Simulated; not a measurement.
# AsP: a listed cell, distorted in several ways

How do energy, forces, pressure and gap of AsP change under moves of single atoms, further strains and shifts, swapped elements, distortions that keep the symmetry, other functionals? Each case is one self-consistent run.

Method: DFT PBE, scalar-relativistic, plane waves, PAW.

## (1) The starting structure

The structure is trigonal, space group R3m (No. 160). Conventional cell: a = 3.685 Å, b = 3.685 Å, c = 9.979 Å, α = 90.00°, β = 90.00°, γ = 120.00°. P (site symmetry 3m) is surrounded by 3 As at 2.45 Å. As (site symmetry 3m) is surrounded by 3 P at 2.45 Å.

Structure file:

```cif
data_structure
_symmetry_space_group_name_H-M 'R3m:H'
_symmetry_Int_Tables_number 160
_cell_length_a 3.6853
_cell_length_b 3.6853
_cell_length_c 9.9788
_cell_angle_alpha 90.000
_cell_angle_beta 90.000
_cell_angle_gamma 120.000
_cell_volume 117.37
loop_
_atom_site_label
_atom_site_type_symbol
_atom_site_symmetry_multiplicity
_atom_site_Wyckoff_symbol
_atom_site_fract_x
_atom_site_fract_y
_atom_site_fract_z
_atom_site_occupancy
P1 P 3 a 0.00000 0.00000 0.22748 1
As1 As 3 a 0.66667 0.33333 0.10586 1
```

The structure comes from the Materials Project (structure only).

## (2) One element swapped, cell strained: P → Sb, first probe

What differs from the listed cell: Sb takes all sites of P, and lengths are scaled by 1.085 as a first guess of the size; strain xx, yy, zz, yz, xz, xy = +3.2, +3.2, +1.7, +0.0, +0.0, +0.0 %; atoms moved by 0.03 Å root mean square, at most 0.03 Å.

Input file input.yaml:

```yaml
crystal:
  lattice:
    - [2.0630480442, 1.1911013436, 3.6700309809]
    - [-2.0630480442, 1.1911013436, 3.6700309809]
    - [0.0, -2.3822026873, 3.6700309809]
  atoms:
    - { symbol: Sb, position: [0.7755293663, 0.7755293663, 0.7755293663] }
    - { symbol: As, position: [0.2244706337, 0.2244706337, 0.2244706337] }
basis:
  ecutwfc: 420
kpoints:
  mp_grid: { grid: [6, 6, 6] }
hamiltonian:
  xc: pbe
scf:
  occupations: { method: gaussian, width: 0.1 }
output:
  forces: true
  stress: true
  eigenvalues: true
```

What it wrote, cut to the lines that bear on the results:

```text
Warning: RAYON_NUM_THREADS=1 ignored (pool sized by the plan → 1); use --threads N
[...]
Pseudopotentials: kind: paw
Pseudopotential: Sb, paw, valence charge 15, recommended cutoff 420 eV (normal), Sb.paw
Pseudopotential: As, paw, valence charge 15, recommended cutoff 420 eV (normal), As.paw
Functional definition: PBE
[...]
Crystal: 2 atoms, lattice volume = 54.110 Å³
Basis set: ecut = 420 eV, 1033 PW (Γ), exchange–correlation on 60×60×60 points (8 copies of the dense FFT grid, shifted against one another)
Bands: 19, of which v1, the nominal top of the filled ones, is band 15 counted from 1 (14 counted from 0)
Symmetry: 6 space group operations
Space group: R3m (ITA 160), of the structure as read, at distance tolerance 3.8e-5 Å
k-points: 32 of 216 (time reversal used)
[...]
SCF iter   1: F=—  HF=-11340.638353 eV  |F-HF|=—  |Δ(HF+E_count)|=         —  Δρ=1.67e-3  dr2=2.55e-3  ethr=1.77e-3  ⟨swp⟩=5.5  Hψ=2966  notcnv=0
[...]
SCF iter   6: F=-11340.637306 eV  HF=-11340.637306 eV  |F-HF|=1.58e-8  |Δ(HF+E_count)|=   3.02e-7  Δρ=6.40e-6  dr2=1.39e-8  ethr=3.33e-10  ⟨swp⟩=6.1  Hψ=2640  notcnv=0
[...]
SCF converged after 6 iterations
Free energy (F): -11340.637306 eV
[...]
E sigma→0 (E₀):  -11340.636256 eV
Entropy (-TS):   -0.002101 eV (-1.050 meV/atom)
Fermi energy:    9.537302 eV
[...]
--- Forces (eV/Å), atoms counted from 1 ---
  atom   1  Sb     0.00000000     0.00000000    -0.73064974
  atom   2  As     0.00000000    -0.00000000     0.73066903
[...]
--- Stress (GPa, compression-positive) ---
        1.084737       0.000000      -0.000000
       -0.000000       1.084737      -0.000000
        0.000000      -0.000000       2.074427
  P = ⅓ Tr σ = 1.4146 GPa (14.146 kbar)
--- Band table (eV; the first three rows and the last of 32) ---
  k-point 0: bands = ["-26.3098", "-26.3098", "-26.2858", "-26.2858", "-26.2755", "-19.7676", "-19.7676", "-19.7306", "-19.7306", "-19.7209", "-3.9130", "4.1832", "7.6037", "7.6037", "7.8519", "11.1104", "12.3665", "12.3665", "15.7676"]
[...]
```

Run time: 3.3 s. Hardware: 1 thread of an Arm CPU, shared host; peak memory 0.34 GiB.

## (3) Substitution of an element, cell strained: P → Sb

Changes to input.yaml since step 2:

```diff
@@ -11,3 +11,3 @@
 kpoints:
-  mp_grid: { grid: [6, 6, 6] }
+  mp_grid: { grid: [12, 12, 12] }
 hamiltonian:
```

What it wrote, cut to the lines that bear on the results:

```text
Warning: RAYON_NUM_THREADS=1 ignored (pool sized by the plan → 1); use --threads N
[...]
Pseudopotentials: kind: paw
Pseudopotential: Sb, paw, valence charge 15, recommended cutoff 420 eV (normal), Sb.paw
Pseudopotential: As, paw, valence charge 15, recommended cutoff 420 eV (normal), As.paw
Functional definition: PBE
[...]
Crystal: 2 atoms, lattice volume = 54.110 Å³
Basis set: ecut = 420 eV, 1033 PW (Γ), exchange–correlation on 60×60×60 points (8 copies of the dense FFT grid, shifted against one another)
Bands: 19, of which v1, the nominal top of the filled ones, is band 15 counted from 1 (14 counted from 0)
Symmetry: 6 space group operations
Space group: R3m (ITA 160), of the structure as read, at distance tolerance 3.8e-5 Å
k-points: 189 of 1728 (time reversal used)
[...]
SCF iter   1: F=—  HF=-11340.596971 eV  |F-HF|=—  |Δ(HF+E_count)|=         —  Δρ=1.79e-3  dr2=2.75e-3  ethr=1.77e-3  ⟨swp⟩=5.6  Hψ=17611  notcnv=0
[...]
SCF iter   6: F=-11340.595771 eV  HF=-11340.595771 eV  |F-HF|=1.51e-9  |Δ(HF+E_count)|=   3.20e-7  Δρ=3.36e-6  dr2=3.83e-9  ethr=3.33e-10  ⟨swp⟩=6.0  Hψ=16461  notcnv=0
[...]
SCF converged after 6 iterations
Free energy (F): -11340.595771 eV
[...]
E sigma→0 (E₀):  -11340.595406 eV
Entropy (-TS):   -0.000731 eV (-0.366 meV/atom)
Fermi energy:    9.575403 eV
[...]
--- Forces (eV/Å), atoms counted from 1 ---
  atom   1  Sb     0.00000000     0.00000000    -0.77269663
  atom   2  As    -0.00000000    -0.00000000     0.77270090
[...]
--- Stress (GPa, compression-positive) ---
        1.250891      -0.000000       0.000000
       -0.000000       1.250891      -0.000000
        0.000000      -0.000000       2.350543
  P = ⅓ Tr σ = 1.6174 GPa (16.174 kbar)
--- Band table (eV; the first three rows and the last of 189) ---
  k-point 0: bands = ["-26.2936", "-26.2936", "-26.2684", "-26.2684", "-26.2578", "-19.7652", "-19.7652", "-19.7259", "-19.7259", "-19.7156", "-3.9096", "4.1924", "7.6063", "7.6063", "7.8612", "11.1084", "12.3658", "12.3658", "15.7729"]
[...]
```

Wall time 17 s (1 thread of an Arm CPU, shared host); peak memory 0.48 GiB.

## (4) A change within the space group

What differs from the listed cell: strain xx, yy, zz, yz, xz, xy = -1.0, -1.0, -10.0, +0.0, +0.0, +0.0 %; atoms moved by 0.25 Å root mean square, at most 0.25 Å.

Input file input.yaml:

```yaml
crystal:
  lattice:
    - [1.824298025, 1.0532589558, 2.9938134785]
    - [-1.824298025, 1.0532589558, 2.9938134785]
    - [0.0, -2.1065179116, 2.9938134785]
  atoms:
    - { symbol: P, position: [0.7975760526, 0.7975760526, 0.7975760526] }
    - { symbol: As, position: [0.2024239474, 0.2024239474, 0.2024239474] }
basis:
  ecutwfc: 420
kpoints:
  mp_grid: { grid: [15, 15, 15] }
hamiltonian:
  xc: pbe
scf:
  occupations: { method: gaussian, width: 0.1 }
output:
  forces: true
  stress: true
  eigenvalues: true
```

What it wrote, cut to the lines that bear on the results:

```text
Warning: RAYON_NUM_THREADS=1 ignored (pool sized by the plan → 1); use --threads N
[...]
Pseudopotentials: kind: paw
Pseudopotential: P, paw, valence charge 5, recommended cutoff 420 eV (normal), P.paw
Pseudopotential: As, paw, valence charge 15, recommended cutoff 420 eV (normal), As.paw
Functional definition: PBE
[...]
Crystal: 2 atoms, lattice volume = 34.515 Å³
Basis set: ecut = 420 eV, 647 PW (Γ), exchange–correlation on 50×50×50 points (8 copies of the dense FFT grid, shifted against one another)
Bands: 14, of which v1, the nominal top of the filled ones, is band 10 counted from 1 (9 counted from 0)
Symmetry: 6 space group operations
Space group: R3m (ITA 160), of the structure as read, at distance tolerance 3.3e-5 Å
k-points: 344 of 3375 (time reversal used)
[...]
SCF iter   1: F=—  HF=-5610.377316 eV  |F-HF|=—  |Δ(HF+E_count)|=         —  Δρ=2.95e-3  dr2=2.83e-3  ethr=1.77e-3  ⟨swp⟩=5.5  Hψ=29583  notcnv=0
[...]
SCF iter   7: F=-5610.375931 eV  HF=-5610.375931 eV  |F-HF|=2.08e-9  |Δ(HF+E_count)|=   3.59e-8  Δρ=5.58e-6  dr2=1.18e-8  ethr=5.00e-10  ⟨swp⟩=6.5  Hψ=23934  notcnv=0
[...]
SCF converged after 7 iterations
Free energy (F): -5610.375931 eV
[...]
E sigma→0 (E₀):  -5610.374123 eV
Entropy (-TS):   -0.003616 eV (-1.808 meV/atom)
Fermi energy:    11.540551 eV
[...]
--- Forces (eV/Å), atoms counted from 1 ---
  atom   1  P      0.00000000     0.00000000    -3.37929610
  atom   2  As    -0.00000000     0.00000000     3.37928473
[...]
--- Stress (GPa, compression-positive) ---
       29.108286       0.000000      -0.000000
        0.000000      29.108286       0.000000
       -0.000000       0.000000      13.137501
  P = ⅓ Tr σ = 23.7847 GPa (237.847 kbar)
--- Band table (eV; the first three rows and the last of 344) ---
  k-point 0: bands = ["-25.0084", "-25.0084", "-24.9192", "-24.9192", "-24.9017", "-5.0982", "7.7060", "7.7060", "8.4178", "11.3865", "11.8458", "13.6948", "13.6948", "18.7978"]
[...]
```

Wall time 19 s (1 thread of an Arm CPU, shared host); peak memory 0.46 GiB.

## (5) A distortion that keeps the symmetry

The change: strain xx, yy, zz, yz, xz, xy = +4.3, +4.3, -4.7, +0.0, +0.0, +0.0 %; atoms moved by 0.10 Å root mean square, at most 0.10 Å.

Input file input.yaml:

```yaml
crystal:
  lattice:
    - [1.9214600217, 1.1093554607, 3.1692079396]
    - [-1.9214600217, 1.1093554607, 3.1692079396]
    - [0.0, -2.2187109215, 3.1692079396]
  atoms:
    - { symbol: P, position: [0.7825442211, 0.7825442211, 0.7825442211] }
    - { symbol: As, position: [0.2174557789, 0.2174557789, 0.2174557789] }
basis:
  ecutwfc: 420
kpoints:
  mp_grid: { grid: [15, 15, 15] }
hamiltonian:
  xc: pbe
scf:
  occupations: { method: gaussian, width: 0.1 }
output:
  forces: true
  stress: true
  eigenvalues: true
```

What it wrote, cut to the lines that bear on the results:

```text
Warning: RAYON_NUM_THREADS=1 ignored (pool sized by the plan → 1); use --threads N
[...]
Pseudopotentials: kind: paw
Pseudopotential: P, paw, valence charge 5, recommended cutoff 420 eV (normal), P.paw
Pseudopotential: As, paw, valence charge 15, recommended cutoff 420 eV (normal), As.paw
Functional definition: PBE
[...]
Crystal: 2 atoms, lattice volume = 40.533 Å³
Basis set: ecut = 420 eV, 791 PW (Γ), exchange–correlation on 54×54×54 points (8 copies of the dense FFT grid, shifted against one another)
Bands: 14, of which v1, the nominal top of the filled ones, is band 10 counted from 1 (9 counted from 0)
Symmetry: 6 space group operations
Space group: R3m (ITA 160), of the structure as read, at distance tolerance 3.4e-5 Å
k-points: 344 of 3375 (time reversal used)
[...]
SCF iter   1: F=—  HF=-5611.467504 eV  |F-HF|=—  |Δ(HF+E_count)|=         —  Δρ=1.83e-3  dr2=1.20e-3  ethr=1.77e-3  ⟨swp⟩=5.9  Hψ=28900  notcnv=0
[...]
SCF iter   6: F=-5611.466926 eV  HF=-5611.466926 eV  |F-HF|=1.36e-8  |Δ(HF+E_count)|=   8.52e-7  Δρ=1.57e-5  dr2=9.11e-8  ethr=5.00e-10  ⟨swp⟩=5.3  Hψ=26177  notcnv=0
[...]
SCF converged after 6 iterations
Free energy (F): -5611.466926 eV
[...]
E sigma→0 (E₀):  -5611.466331 eV
Entropy (-TS):   -0.001191 eV (-0.595 meV/atom)
Fermi energy:    9.116702 eV
[...]
--- Forces (eV/Å), atoms counted from 1 ---
  atom   1  P      0.00000000     0.00000000    -1.29595539
  atom   2  As     0.00000000    -0.00000000     1.29593072
[...]
--- Stress (GPa, compression-positive) ---
       -2.838908      -0.000000       0.000000
       -0.000000      -2.838908      -0.000000
        0.000000      -0.000000       4.883616
  P = ⅓ Tr σ = -0.2647 GPa (-2.647 kbar)
--- Band table (eV; the first three rows and the last of 344) ---
  k-point 0: bands = ["-27.1466", "-27.1466", "-27.1027", "-27.1027", "-27.0887", "-5.7180", "4.5034", "6.3506", "6.3506", "8.2005", "10.1777", "11.8332", "11.8332", "15.7128"]
[...]
```

Wall time 20 s (1 thread of an Arm CPU, shared host); peak memory 0.49 GiB.

(Continued in part 2 of 2.)
